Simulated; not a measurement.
# BaSbPt: one candidate structure

Aim: relax BaSbPt from this start, structure listed in a database for this formula (P-6m2, No. 187), and see where it ends.

Program: an electronic-structure code. Level of theory: DFT PBE, scalar-relativistic, plane waves, PAW. These are calculated values, not measurements.

## Step 1: The structure to begin with

Symmetry: P-6m2, No. 187, hexagonal system. Conventional cell: a = 4.568 Å, b = 4.568 Å, c = 4.986 Å, α = 90.00°, β = 90.00°, γ = 120.00°. Ba (site symmetry -6m2) is surrounded by 6 Sb at 3.63 Å and 6 Pt at 3.63 Å. Sb (site symmetry -6m2) is surrounded by 3 Pt at 2.64 Å. Pt (site symmetry -6m2) is surrounded by 3 Sb at 2.64 Å.

As a file:

```xyz
3
Lattice="4.5680 0.0000 0.0000 -2.2840 3.9560 0.0000 0.0000 0.0000 4.9864" Properties=species:S:1:pos:R:3 pbc="T T T"
Ba    0.0000    0.0000    0.0000
Sb    2.2840    1.3187    2.4932
Pt    0.0000    2.6373    2.4932
```

## Step 2: Quick check of gap, pressure and forces

input.yaml

```yaml
crystal:
  lattice:
    - [4.5679976171, 0.0, 0.0]
    - [-2.2839988085, 3.9560019808, 0.0]
    - [0.0, 0.0, 4.98640666]
  atoms:
    - { symbol: Ba, position: [0.0, 0.0, 0.0] }
    - { symbol: Sb, position: [0.66666667, 0.33333333, 0.5] }
    - { symbol: Pt, position: [0.33333333, 0.66666667, 0.5] }
basis:
  ecutwfc: 420
kpoints:
  mp_grid: { grid: [6, 6, 4] }
hamiltonian:
  xc: pbe
scf:
  occupations: { method: gaussian, width: 0.1 }
  lower_state_search: "off"
output:
  forces: true
  stress: true
  eigenvalues: true
```

Run with:

```sh
dft run input.yaml --threads 1 --pin off --max-ram 2560MiB --backend cpu --events-out ev --progress --plain --runs-dir out
```

The program printed (excerpt; [...] marks lines left out):

```text
Warning: RAYON_NUM_THREADS=1 ignored (pool sized by the plan → 1); use --threads N
[...]
Pseudopotentials: kind: paw
Pseudopotential: Ba, paw, valence charge 10, recommended cutoff 420 eV (normal), Ba.paw
Pseudopotential: Sb, paw, valence charge 15, recommended cutoff 420 eV (normal), Sb.paw
Pseudopotential: Pt, paw, valence charge 18, recommended cutoff 420 eV (normal), Pt.paw
Functional definition: PBE
[...]
Crystal: 3 atoms, lattice volume = 90.109 Å³
Basis set: ecut = 420 eV, 1787 PW (Γ), exchange–correlation on 64×64×72 points (8 copies of the dense FFT grid, shifted against one another)
Bands: 26, of which v1, the nominal top of the filled ones, is band 22 counted from 1 (21 counted from 0)
Symmetry: 12 space group operations
Space group: P-6m2 (ITA 187), of the structure as read, at distance tolerance 4.5e-5 Å
k-points: 21 of 144 (time reversal used)
[...]
SCF iter   1: F=—  HF=-24959.851534 eV  |F-HF|=—  |Δ(HF+E_count)|=         —  Δρ=3.41e-3  dr2=2.06e-2  ethr=1.77e-3  ⟨swp⟩=7.3  Hψ=2688  notcnv=0
[...]
SCF iter   8: F=-24959.848120 eV  HF=-24959.848120 eV  |F-HF|=2.47e-10  |Δ(HF+E_count)|=   1.43e-7  Δρ=3.89e-6  dr2=1.88e-8  ethr=2.33e-10  ⟨swp⟩=7.9  Hψ=2817  notcnv=0
[...]
SCF converged after 8 iterations
Free energy (F): -24959.848120 eV
[...]
E sigma→0 (E₀):  -24959.838861 eV
Entropy (-TS):   -0.018517 eV (-6.172 meV/atom)
Fermi energy:    10.885498 eV
[...]
--- Forces (eV/Å), atoms counted from 1 ---
  atom   1  Ba     0.00000000    -0.00000000     0.00000000
  atom   2  Sb    -0.00000000    -0.00000000     0.00000000
  atom   3  Pt     0.00000000     0.00000000     0.00000000
[...]
--- Stress (GPa, compression-positive) ---
        1.916801      -0.000000      -0.000000
       -0.000000       1.916801       0.000000
       -0.000000       0.000000      -0.698239
  P = ⅓ Tr σ = 1.0451 GPa (10.451 kbar)
--- Band table (eV; the first three rows and the last of 21) ---
  k-point 0: bands = ["-86.7006", "-41.0366", "-41.0366", "-40.7910", "-17.4383", "-17.4383", "-17.4168", "-17.4107", "-17.4107", "-16.6185", "-1.8472", "-1.7499", "-1.7499", "0.9128", "6.8520", "6.8520", "8.2344", "8.6095", "8.6095", "10.0459", "11.8841", "12.1093", "12.1093", "12.8974", [...]
[...]
```

Wall time 1.5 s (1 thread of AMD EPYC 9R45 (Zen 5), shared host); peak memory 0.42 GiB.

From the probe: pressure 1.0 GPa, largest force 0.00 eV/Å, gap on this mesh none (metal). The gap decides the next run's mesh: 12×12×10 points.

## Step 3: The relaxation

Changes to input.yaml since step 2:

```diff
@@ -12,3 +12,3 @@
 kpoints:
-  mp_grid: { grid: [6, 6, 4] }
+  mp_grid: { grid: [12, 12, 10] }
 hamiltonian:
@@ -17,3 +17,2 @@
   occupations: { method: gaussian, width: 0.1 }
-  lower_state_search: "off"
 output:
@@ -22 +21,6 @@
   eigenvalues: true
+relax:
+  adjacent_minimum: "off"
+  f_tol: 0.01
+  max_steps: 80
+  cell: { stress_tol: 0.05 }
```

Run with:

```sh
dft run input.yaml --threads 1 --pin off --max-ram 2560MiB --backend cpu --events-out ev --progress --plain --runs-dir out
```

The program printed:

```text
Warning: RAYON_NUM_THREADS=1 ignored (pool sized by the plan → 1); use --threads N
Engine: dft, x86_64-unknown-linux-gnu
[... 5 set-up lines as earlier in the session ...]
  parameter kappa = 0.804
  parameter beta = 0.06672455060314922
  exchange = pbe_x(kappa = kappa, mu = beta*pi^2/3)
  correlation = pbe_c(beta = beta)
Crystal: 3 atoms, lattice volume = 90.109 Å³
Basis set: ecut = 420 eV, 1787 PW (Γ), exchange–correlation on 64×64×72 points (8 copies of the dense FFT grid, shifted against one another)
Bands: 26, of which v1, the nominal top of the filled ones, is band 22 counted from 1 (21 counted from 0)
[... 2 set-up lines as earlier in the session ...]
k-points: 114 of 1440 (time reversal used)
Non-local potential: Ba, projectors of the file, l = 0: 3, l = 1: 2, l = 2: 2, l = 3: 2
Non-local potential: Sb, projectors of the file, l = 0: 2, l = 1: 2, l = 2: 2, l = 3: 2
Non-local potential: Pt, projectors of the file, l = 0: 3, l = 1: 2, l = 2: 2, l = 3: 1
PAW form: soft (Blöchl's): semilocal exchange-correlation on the pseudo side does not see the compensation charge
PAW one-centre angular grid: Ba, 194 points (default); XC on 64 Gauss nodes
PAW one-centre angular grid: Sb, 590 points (default); XC on 64 Gauss nodes
PAW one-centre angular grid: Pt, 590 points (default); XC on 64 Gauss nodes
Initial density: superposition of atomic densities (neutral atoms: chi_scale 0, normalization atom), corrected by the library's trained network
Initial wavefunctions: pseudopotential atomic-orbital guess
Functional: x = pbe(κ = 0.804, μ = 0.2195149727645171), c = pbe(β = 0.06672455060314922)
SCF iter   1: F=—  HF=-24959.892051 eV  |F-HF|=—  |Δ(HF+E_count)|=         —  Δρ=3.45e-3  dr2=1.65e-2  ethr=1.77e-3  ⟨swp⟩=7.5  Hψ=14697  notcnv=0
preconditioner: auto → Kerker (q_TF=auto, 2.412 Å⁻¹)  [metal: Δε(μ)=0.022 eV  Ē_g=8.765 eV  σ=0.100 eV  W_gap=0.12  n_scr=20 (ndim 8)  ℏωp=18.8 eV  f_vac=0.000  D(μ)=2.49/eV (n_scr^D=20)]
SCF iter   2: F=—  HF=-24959.890455 eV  |F-HF|=—  |Δ(HF+E_count)|=   1.60e-3  Δρ=1.87e-3  dr2=4.99e-3  ethr=3.84e-5  ⟨swp⟩=2.3  Hψ=6069  notcnv=0
SCF iter   3: F=—  HF=-24959.889868 eV  |F-HF|=—  |Δ(HF+E_count)|=   5.87e-4  Δρ=9.89e-4  dr2=2.37e-3  ethr=1.16e-5  ⟨swp⟩=1.0  Hψ=2922  notcnv=0
SCF iter   4: F=—  HF=-24959.889422 eV  |F-HF|=—  |Δ(HF+E_count)|=   4.46e-4  Δρ=4.28e-4  dr2=2.63e-4  ethr=5.51e-6  ⟨swp⟩=2.0  Hψ=4035  notcnv=0
SCF iter   5: F=—  HF=-24959.889439 eV  |F-HF|=—  |Δ(HF+E_count)|=   1.64e-5  Δρ=1.46e-4  dr2=2.57e-5  ethr=6.12e-7  ⟨swp⟩=2.0  Hψ=4966  notcnv=0
SCF iter   6: F=—  HF=-24959.889451 eV  |F-HF|=—  |Δ(HF+E_count)|=   1.22e-5  Δρ=3.46e-5  dr2=1.31e-6  ethr=5.97e-8  ⟨swp⟩=2.5  Hψ=5029  notcnv=0
SCF iter   7: F=—  HF=-24959.889452 eV  |F-HF|=—  |Δ(HF+E_count)|=   9.07e-7  Δρ=9.83e-6  dr2=1.12e-7  ethr=3.05e-9  ⟨swp⟩=2.3  Hψ=4982  notcnv=0
SCF iter   8: F=-24959.889452 eV  HF=-24959.889452 eV  |F-HF|=4.93e-9  |Δ(HF+E_count)|=   1.08e-7  Δρ=2.71e-6  dr2=1.15e-8  ethr=2.33e-10  ⟨swp⟩=7.5  Hψ=14728  notcnv=0
SCF 1 converged in 8 iterations: F = -24959.889452 eV  dr2 = 1.15e-8
relax step   1: F+E_penalty+E_count = -24959.88945177 eV  Δ(F+E_penalty+E_count) = +0.000e0 eV  max|allowed force component| = 1.056e-16 eV/Å  Δτ_max = 0.0000 Å  P = +0.863 GPa  Ω = 90.109 Å³  (8 SCF iters, dr2 threshold 1.00e-7 eV, accepted)
Crystal: 3 atoms, lattice volume = 91.618 Å³
Basis set: ecut = 420 eV, 1799 PW (Γ), exchange–correlation on 64×64×72 points (8 copies of the dense FFT grid, shifted against one another)
Initial density: handed on by an earlier stage of this run
Initial wavefunctions: those handed on with the density
iter 1 solved again at ethr=1.98e-5 eV; its pass at ethr=3.10e-3 eV (dr2=8.51e-3 eV) is discarded
SCF iter   1: F=—  HF=-24959.896992 eV  |F-HF|=—  |Δ(HF+E_count)|=         —  Δρ=2.21e-3  dr2=8.60e-3  ethr=1.98e-5  ⟨swp⟩=2.4  Hψ=18644  notcnv=0
preconditioner: auto → Kerker (q_TF=auto, 2.405 Å⁻¹)  [metal: Δε(μ)=0.009 eV  Ē_g=8.685 eV  σ=0.100 eV  W_gap=0.05  n_scr=20 (ndim 8)  ℏωp=18.6 eV  f_vac=0.000  D(μ)=2.45/eV (n_scr^D=20)]
SCF iter   2: F=—  HF=-24959.895607 eV  |F-HF|=—  |Δ(HF+E_count)|=   1.38e-3  Δρ=8.40e-4  dr2=8.80e-4  ethr=1.98e-5  ⟨swp⟩=2.0  Hψ=3874  notcnv=0
SCF iter   3: F=—  HF=-24959.895513 eV  |F-HF|=—  |Δ(HF+E_count)|=   9.42e-5  Δρ=4.40e-4  dr2=3.07e-4  ethr=2.05e-6  ⟨swp⟩=1.9  Hψ=3622  notcnv=0
SCF iter   4: F=—  HF=-24959.895461 eV  |F-HF|=—  |Δ(HF+E_count)|=   5.23e-5  Δρ=9.97e-5  dr2=1.59e-5  ethr=7.13e-7  ⟨swp⟩=2.1  Hψ=4561  notcnv=0
SCF iter   5: F=—  HF=-24959.895470 eV  |F-HF|=—  |Δ(HF+E_count)|=   9.35e-6  Δρ=3.02e-5  dr2=1.24e-6  ethr=3.70e-8  ⟨swp⟩=2.0  Hψ=5293  notcnv=0
SCF iter   6: F=-24959.895471 eV  HF=-24959.895470 eV  |F-HF|=3.52e-8  |Δ(HF+E_count)|=   1.86e-7  Δρ=8.72e-6  dr2=8.35e-8  ethr=6.98e-10  ⟨swp⟩=7.7  Hψ=17060  notcnv=0
SCF 2 converged in 6 iterations: F = -24959.895471 eV  dr2 = 8.35e-8
relax step   2: F+E_penalty+E_count = -24959.89547051 eV  Δ(F+E_penalty+E_count) = -6.019e-3 eV  max|allowed force component| = 1.858e-16 eV/Å  Δτ_max = 0.0000 Å  P = -0.607 GPa  Ω = 91.618 Å³  energy of the carried Pulay correction = -3.285e-4 eV  (6 SCF iters, dr2 threshold 3.00e-7 eV, accepted)
Crystal: 3 atoms, lattice volume = 90.870 Å³
Basis set: ecut = 420 eV, 1775 PW (Γ), exchange–correlation on 64×64×72 points (8 copies of the dense FFT grid, shifted against one another)
iter 1 solved again at ethr=3.92e-6 eV; its pass at ethr=3.10e-3 eV (dr2=1.68e-3 eV) is discarded
SCF iter   1: F=—  HF=-24959.897697 eV  |F-HF|=—  |Δ(HF+E_count)|=         —  Δρ=9.71e-4  dr2=1.96e-3  ethr=3.92e-6  ⟨swp⟩=2.2  Hψ=16221  notcnv=0
preconditioner: auto → Kerker (q_TF=auto, 2.408 Å⁻¹)  [metal: Δε(μ)=0.011 eV  Ē_g=8.686 eV  σ=0.100 eV  W_gap=0.06  n_scr=20 (ndim 8)  ℏωp=18.7 eV  f_vac=0.000  D(μ)=2.41/eV (n_scr^D=20)]
SCF iter   2: F=—  HF=-24959.897359 eV  |F-HF|=—  |Δ(HF+E_count)|=   3.38e-4  Δρ=3.12e-4  dr2=1.56e-4  ethr=3.92e-6  ⟨swp⟩=2.0  Hψ=3917  notcnv=0
SCF iter   3: F=—  HF=-24959.897333 eV  |F-HF|=—  |Δ(HF+E_count)|=   2.55e-5  Δρ=1.75e-4  dr2=6.44e-5  ethr=3.62e-7  ⟨swp⟩=1.9  Hψ=3422  notcnv=0
SCF iter   4: F=—  HF=-24959.897314 eV  |F-HF|=—  |Δ(HF+E_count)|=   1.92e-5  Δρ=3.92e-5  dr2=3.40e-6  ethr=1.50e-7  ⟨swp⟩=2.1  Hψ=4503  notcnv=0
SCF iter   5: F=-24959.897313 eV  HF=-24959.897313 eV  |F-HF|=5.49e-8  |Δ(HF+E_count)|=   7.68e-7  Δρ=1.32e-5  dr2=1.73e-7  ethr=6.98e-10  ⟨swp⟩=5.9  Hψ=18509  notcnv=0
SCF 3 converged in 5 iterations: F = -24959.897313 eV  dr2 = 1.73e-7
relax step   3: F+E_penalty+E_count = -24959.89731334 eV  Δ(F+E_penalty+E_count) = -1.843e-3 eV  max|allowed force component| = 2.128e-16 eV/Å  Δτ_max = 0.0000 Å  P = -0.081 GPa  Ω = 90.870 Å³  energy of the carried Pulay correction = -1.878e-4 eV  (5 SCF iters, dr2 threshold 3.00e-7 eV, accepted)
Crystal: 3 atoms, lattice volume = 90.720 Å³
iter 1 solved again at ethr=1.79e-7 eV; its pass at ethr=3.10e-3 eV (dr2=7.69e-5 eV) is discarded
SCF iter   1: F=—  HF=-24959.897396 eV  |F-HF|=—  |Δ(HF+E_count)|=         —  Δρ=2.02e-4  dr2=8.44e-5  ethr=1.79e-7  ⟨swp⟩=2.5  Hψ=16111  notcnv=0
preconditioner: auto → Kerker (q_TF=auto, 2.409 Å⁻¹)  [metal: Δε(μ)=0.016 eV  Ē_g=8.699 eV  σ=0.100 eV  W_gap=0.09  n_scr=20 (ndim 8)  ℏωp=18.7 eV  f_vac=0.000  D(μ)=2.41/eV (n_scr^D=20)]
SCF iter   2: F=—  HF=-24959.897387 eV  |F-HF|=—  |Δ(HF+E_count)|=   8.96e-6  Δρ=6.42e-5  dr2=7.25e-6  ethr=1.79e-7  ⟨swp⟩=2.0  Hψ=4158  notcnv=0
SCF iter   3: F=—  HF=-24959.897394 eV  |F-HF|=—  |Δ(HF+E_count)|=   6.73e-6  Δρ=3.77e-5  dr2=3.19e-6  ethr=1.69e-8  ⟨swp⟩=1.9  Hψ=3385  notcnv=0
SCF iter   4: F=—  HF=-24959.897393 eV  |F-HF|=—  |Δ(HF+E_count)|=   9.67e-7  Δρ=8.82e-6  dr2=1.41e-7  ethr=7.41e-9  ⟨swp⟩=2.1  Hψ=4603  notcnv=0
SCF iter   5: F=-24959.897393 eV  HF=-24959.897393 eV  |F-HF|=2.06e-9  |Δ(HF+E_count)|=   1.95e-8  Δρ=2.41e-6  dr2=7.03e-9  ethr=7.31e-11  ⟨swp⟩=7.0  Hψ=16094  notcnv=0
SCF 4 converged in 5 iterations: F = -24959.897393 eV  dr2 = 7.03e-9
relax step   4: F+E_penalty+E_count = -24959.89739252 eV  Δ(F+E_penalty+E_count) = -7.918e-5 eV  max|allowed force component| = 2.113e-16 eV/Å  Δτ_max = 0.0000 Å  P = -0.002 GPa  Ω = 90.720 Å³  energy of the carried Pulay correction = -1.629e-4 eV  (5 SCF iters, dr2 threshold 3.14e-8 eV, accepted)
Initial wavefunctions: pseudopotential atomic-orbital guess (no wavefunctions were taken with the density)
iter 1 solved again at ethr=1.23e-6 eV; its pass at ethr=3.10e-3 eV (dr2=5.30e-4 eV) is discarded
SCF iter   1: F=—  HF=-24959.897521 eV  |F-HF|=—  |Δ(HF+E_count)|=         —  Δρ=3.77e-5  dr2=1.19e-7  ethr=1.23e-6  ⟨swp⟩=3.4  Hψ=23019  notcnv=0
eigensolver tolerance schedule: the retry pair's looser diagonalisation over-reported the residual by 4448.23 of it (diagonalisation noise at an unbounded share of the residual, at the tolerance the schedule requests for it); recorded, not acted on — ethr = c·dr2/N_el stays at c = 1.0e-1
preconditioner: auto → Kerker (q_TF=auto, 2.409 Å⁻¹)  [metal: Δε(μ)=0.016 eV  Ē_g=8.701 eV  σ=0.100 eV  W_gap=0.09  n_scr=20 (ndim 8)  ℏωp=18.7 eV  f_vac=0.000  D(μ)=2.41/eV (n_scr^D=20)]
SCF iter   2: F=—  HF=-24959.897541 eV  |F-HF|=—  |Δ(HF+E_count)|=   2.01e-5  Δρ=1.90e-5  dr2=2.62e-8  ethr=2.77e-10  ⟨swp⟩=3.6  Hψ=7304  notcnv=0
SCF iter   3: F=—  HF=-24959.897543 eV  |F-HF|=—  |Δ(HF+E_count)|=   2.47e-6  Δρ=3.00e-6  dr2=2.14e-9  ethr=6.10e-11  ⟨swp⟩=2.0  Hψ=5406  notcnv=0
SCF iter   4: F=—  HF=-24959.897543 eV  |F-HF|=—  |Δ(HF+E_count)|=   5.01e-8  Δρ=7.86e-7  dr2=6.22e-10  ethr=4.99e-12  ⟨swp⟩=2.0  Hψ=5202  notcnv=0
SCF iter   5: F=—  HF=-24959.897543 eV  |F-HF|=—  |Δ(HF+E_count)|=  9.53e-10  Δρ=3.39e-7  dr2=1.75e-10  ethr=1.45e-12  ⟨swp⟩=2.1  Hψ=3896  notcnv=0
SCF iter   6: F=-24959.897543 eV  HF=-24959.897543 eV  |F-HF|=0.00e0  |Δ(HF+E_count)|=  2.91e-11  Δρ=1.35e-7  dr2=2.96e-11  ethr=1.00e-12  ⟨swp⟩=5.5  Hψ=16482  notcnv=0
SCF 5 converged in 6 iterations: F = -24959.897543 eV  dr2 = 2.96e-11
relax step   5: F+E_penalty+E_count = -24959.89754309 eV  Δ(F+E_penalty+E_count) = -1.506e-4 eV  max|allowed force component| = 2.182e-16 eV/Å  Δτ_max = 0.0000 Å  P = -0.004 GPa  Ω = 90.720 Å³  stress off target by 1.78e-2 GPa  SCF on the basis re-selected at this cell (its energy is not comparable with the rows above)  (6 SCF iters)
basis re-selected at this cell: Δ(F+E_penalty+E_count) = -1.506e-4 eV, ΔP = -0.002 GPa vs the last step (what re-selecting the basis moved, of the pressure what is left beyond the Pulay correction that the steps carried, after the strain that the cell walked since its last selection, with what the two solves' SCF thresholds leave and, on support functions, any second-order correction that the steps lacked; it is no measure of the basis error at this ecutwfc). This SCF's stress stands 1.78e-2 GPa from its target on what of the cell is left free (relax.cell.stress_tol is 5.00e-2 GPa) and its largest allowed force component is 2.18e-16 eV/Å (relax.f_tol is 1.00e-2 eV/Å): within both
SCF converged after 6 iterations
Free energy (F): -24959.897543 eV
Harris-Foulkes:  -24959.897543 eV  (|F-HF|=0.00e0)
Internal energy: -24959.885481 eV  (E = F + TS)
E sigma→0 (E₀):  -24959.891512 eV
Entropy (-TS):   -0.012062 eV (-4.021 meV/atom)
Fermi energy:    10.784868 eV
--- Per-component energies (eV) ---
  E_band       = -511.314434
  E_kinetic    = 1016.154250
  E_local      = -4841.144277  (includes V_loc(G=0)·N_el)
  E_nonlocal   = 621.130154
  E_hartree    = 2026.288708
  E_xc         = -569.190131
  E_vxc        = -535.885684  (∫ρ·V_xc dr)
  E_paw        = -19258.076544  (= ΣΔE_a)
  E_vpaw       = -824.146619  (= ΣTr[D̂ρ^β])
  E_aug_tail   = 0.000198  (compensation charges beyond the density's cutoff)
  E_ewald      = -3955.047839
  E_smearing   = -0.012062  (= −TS)
  E_closure    = 0.000000  (closes the sum)
  Σ components = -24959.897543   (vs F -24959.897543, Δ=0.00e0)
--- Forces (eV/Å), atoms counted from 1 ---
  atom   1  Ba    -0.00000000     0.00000000    -0.00000000
  atom   2  Sb    -0.00000000    -0.00000000     0.00000000
  atom   3  Pt    -0.00000000     0.00000000    -0.00000000
  max |Σ_I F_I| component: 1.51e-16 eV/Å
--- Stress (GPa, compression-positive) ---
        0.002312      -0.000000      -0.000000
       -0.000000       0.002312      -0.000000
       -0.000000      -0.000000      -0.017829
  P = ⅓ Tr σ = -0.0044 GPa (-0.044 kbar)
--- Band table (eV; the first three rows and the last of 114) ---
  k-point 0: bands = ["-86.7854", "-41.1201", "-41.1201", "-40.8730", "-17.5565", "-17.5565", "-17.5304", "-17.5276", "-17.5276", "-16.7102", "-1.9338", "-1.8522", "-1.8522", "0.8780", "6.8159", "6.8159", "8.1592", "8.5335", "8.5335", "10.0271", "11.6686", "11.9032", "11.9032", "12.7950", "15.0260", "15.0260"]
  k-point 1: bands = ["-86.7854", "-41.1201", "-41.1201", "-40.8730", "-17.5565", "-17.5565", "-17.5303", "-17.5276", "-17.5276", "-16.7097", "-1.9764", "-1.8507", "-1.8507", "0.9511", "6.8065", "6.8065", "8.1623", "8.5288", "8.5288", "9.8152", "11.7547", "11.9567", "11.9567", "12.9589", "14.7773", "14.7773"]
  k-point 2: bands = ["-86.7854", "-41.1201", "-41.1201", "-40.8730", "-17.5565", "-17.5565", "-17.5300", "-17.5277", "-17.5277", "-16.7082", "-2.0802", "-1.8468", "-1.8468", "1.1382", "6.7827", "6.7827", "8.1453", "8.5142", "8.5142", "9.3937", "11.9829", "12.1164", "12.1164", "13.2927", "14.4259", "14.4259"]
  k-point 113: bands = ["-86.7854", "-41.1206", "-41.1201", "-40.8730", "-17.5615", "-17.5615", "-17.5326", "-17.5278", "-17.5255", "-16.6777", "-2.0792", "-2.0345", "-2.0070", "1.8488", "6.0686", "7.8043", "8.0367", "8.3550", "8.8297", "8.8511", "9.0695", "10.4486", "12.0404", "15.3630", "15.6696", "15.7092"]
--- Relaxed structure (4 steps of the walk, 4 accepted, 1 SCFs on fresh bases) ---
  F+E_penalty+E_count = -24959.89754309 eV   max|allowed force component| = 2.182e-16 eV/Å   (the final SCF, on the basis selected at the relaxed cell)
  cell:  # Å, volume = 90.7199 Å³
    - [4.610940464297808, -2.913895975416646e-11, 4.088227883172574e-34]
    - [-2.305470232123669, 3.9931915774340854, -5.7262435129585365e-34]
    - [4.4626920705682014e-34, -4.64119975339093e-34, 4.927117406447611]
  atoms:
    - { symbol: Ba, position: [2.3429015084983738e-35, -2.2719081328442173e-34, 4.118046071574423e-84] }
    - { symbol: Sb, position: [0.6666666666666667, 0.33333333333333326, 0.5] }
    - { symbol: Pt, position: [0.33333333333333326, 0.6666666666666664, 0.5] }
```

Run time: 38 s. Hardware: 1 thread of AMD EPYC 9R45 (Zen 5), shared host; peak memory 0.58 GiB.

Step by step:

```
step  energy from step 1 (eV/cell)  largest force component (eV/Å)  pressure (GPa)  volume (Å³)
   1                        0.0000                          0.0000            0.86        90.11
   2                       -0.0060                          0.0000           -0.61        91.62
   3                       -0.0079                          0.0000           -0.08        90.87
   4                       -0.0079                          0.0000            0.00        90.72
   5                       -0.0081                          0.0000            0.00        90.72
```

Step 1 is the start. Step 5 repeats the geometry before it on a plane-wave basis chosen anew for that cell, so its energy need not be comparable with the rows above.

|  | before | after | change |
| --- | --- | --- | --- |
| a (Å) | 4.568 | 4.611 | +0.9 % |
| b (Å) | 4.568 | 4.611 | +0.9 % |
| c (Å) | 4.986 | 4.927 | -1.2 % |
| volume (Å³/atom) | 30.04 | 30.24 | +0.7 % |
| shortest distance (Å) | 2.637 | 2.662 | +0.9 % |
| space group (0.01 Å) | P-6m2 | P-6m2 | same |

The run keeps the 12 symmetry operations of the start, so it could not have lowered the symmetry.

## Step 4: Variant: ecutwfc 700 eV, xc rpbe

input.yaml

```yaml
crystal:
  lattice:
    - [4.6109404643, 0.0, 0.0]
    - [-2.3054702321, 3.9931915774, 0.0]
    - [0.0, 0.0, 4.9271174064]
  atoms:
    - { symbol: Ba, position: [0.0, 0.0, 0.0] }
    - { symbol: Sb, position: [0.6666666667, 0.3333333333, 0.5] }
    - { symbol: Pt, position: [0.3333333333, 0.6666666667, 0.5] }
basis:
  ecutwfc: "700 eV"
kpoints:
  mp_grid: { grid: [12, 12, 10] }
hamiltonian:
  xc: rpbe
scf:
  occupations: { method: gaussian, width: 0.1 }
output:
  forces: true
  eigenvalues: true
  stress: true
```

Run with:

```sh
dft run input.yaml --threads 1 --pin off --max-ram 2560MiB --backend cpu --events-out ev --progress --plain --runs-dir out
```

The program printed (excerpt; [...] marks lines left out):

```text
Warning: RAYON_NUM_THREADS=1 ignored (pool sized by the plan → 1); use --threads N
[...]
[... 4 set-up lines as earlier in the session ...]
Functional definition: RPBE
[...]
Crystal: 3 atoms, lattice volume = 90.720 Å³
Basis set: ecut = 700 eV, 3849 PW (Γ), exchange–correlation on 80×80×90 points (8 copies of the dense FFT grid, shifted against one another)
Bands: 26, of which v1, the nominal top of the filled ones, is band 22 counted from 1 (21 counted from 0)
[... 2 set-up lines as earlier in the session ...]
k-points: 114 of 1440 (time reversal used)
[...]
SCF iter   1: F=—  HF=-24992.016091 eV  |F-HF|=—  |Δ(HF+E_count)|=         —  Δρ=4.77e-3  dr2=3.78e-2  ethr=1.77e-3  ⟨swp⟩=7.7  Hψ=14935  notcnv=0
[...]
SCF iter   8: F=-24992.011137 eV  HF=-24992.011137 eV  |F-HF|=2.74e-9  |Δ(HF+E_count)|=   2.75e-7  Δρ=2.73e-6  dr2=1.25e-8  ethr=2.33e-10  ⟨swp⟩=7.7  Hψ=14155  notcnv=0
[...]
SCF converged after 8 iterations
Free energy (F): -24992.011137 eV
[...]
E sigma→0 (E₀):  -24992.005108 eV
Entropy (-TS):   -0.012058 eV (-4.019 meV/atom)
Fermi energy:    10.903803 eV
[...]
--- Forces (eV/Å), atoms counted from 1 ---
  atom   1  Ba    -0.00000000    -0.00000000    -0.00000000
  atom   2  Sb     0.00000000     0.00000000     0.00000000
  atom   3  Pt    -0.00000000    -0.00000000    -0.00000000
[...]
--- Stress (GPa, compression-positive) ---
        1.903330      -0.000000       0.000000
       -0.000000       1.903330       0.000000
        0.000000       0.000000       1.537881
  P = ⅓ Tr σ = 1.7815 GPa (17.815 kbar)
--- Band table (eV; the first three rows and the last of 114) ---
[... band rows left out ...]
[...]
```

Wall time 12 s (1 thread of AMD EPYC 9R45 (Zen 5), shared host); peak memory 0.78 GiB.

| run | ending | energy change | pressure (GPa) | gap (eV) | force (eV/Å) | cycles | time |
| --- | --- | --- | --- | --- | --- | --- | --- |
| step 3 | converged | - | 0.0 | 0.00 | 0.00 | - | 38 s |
| variant | converged | not comparable | 1.8 | 0.00 | 0.00 | 8 | 12 s |

After a change of functional the difference of the totals has no physical meaning; the pressure goes from 0.0 to 1.8 GPa. The cutoff changed too.

(Continued in part 2 of 2.)
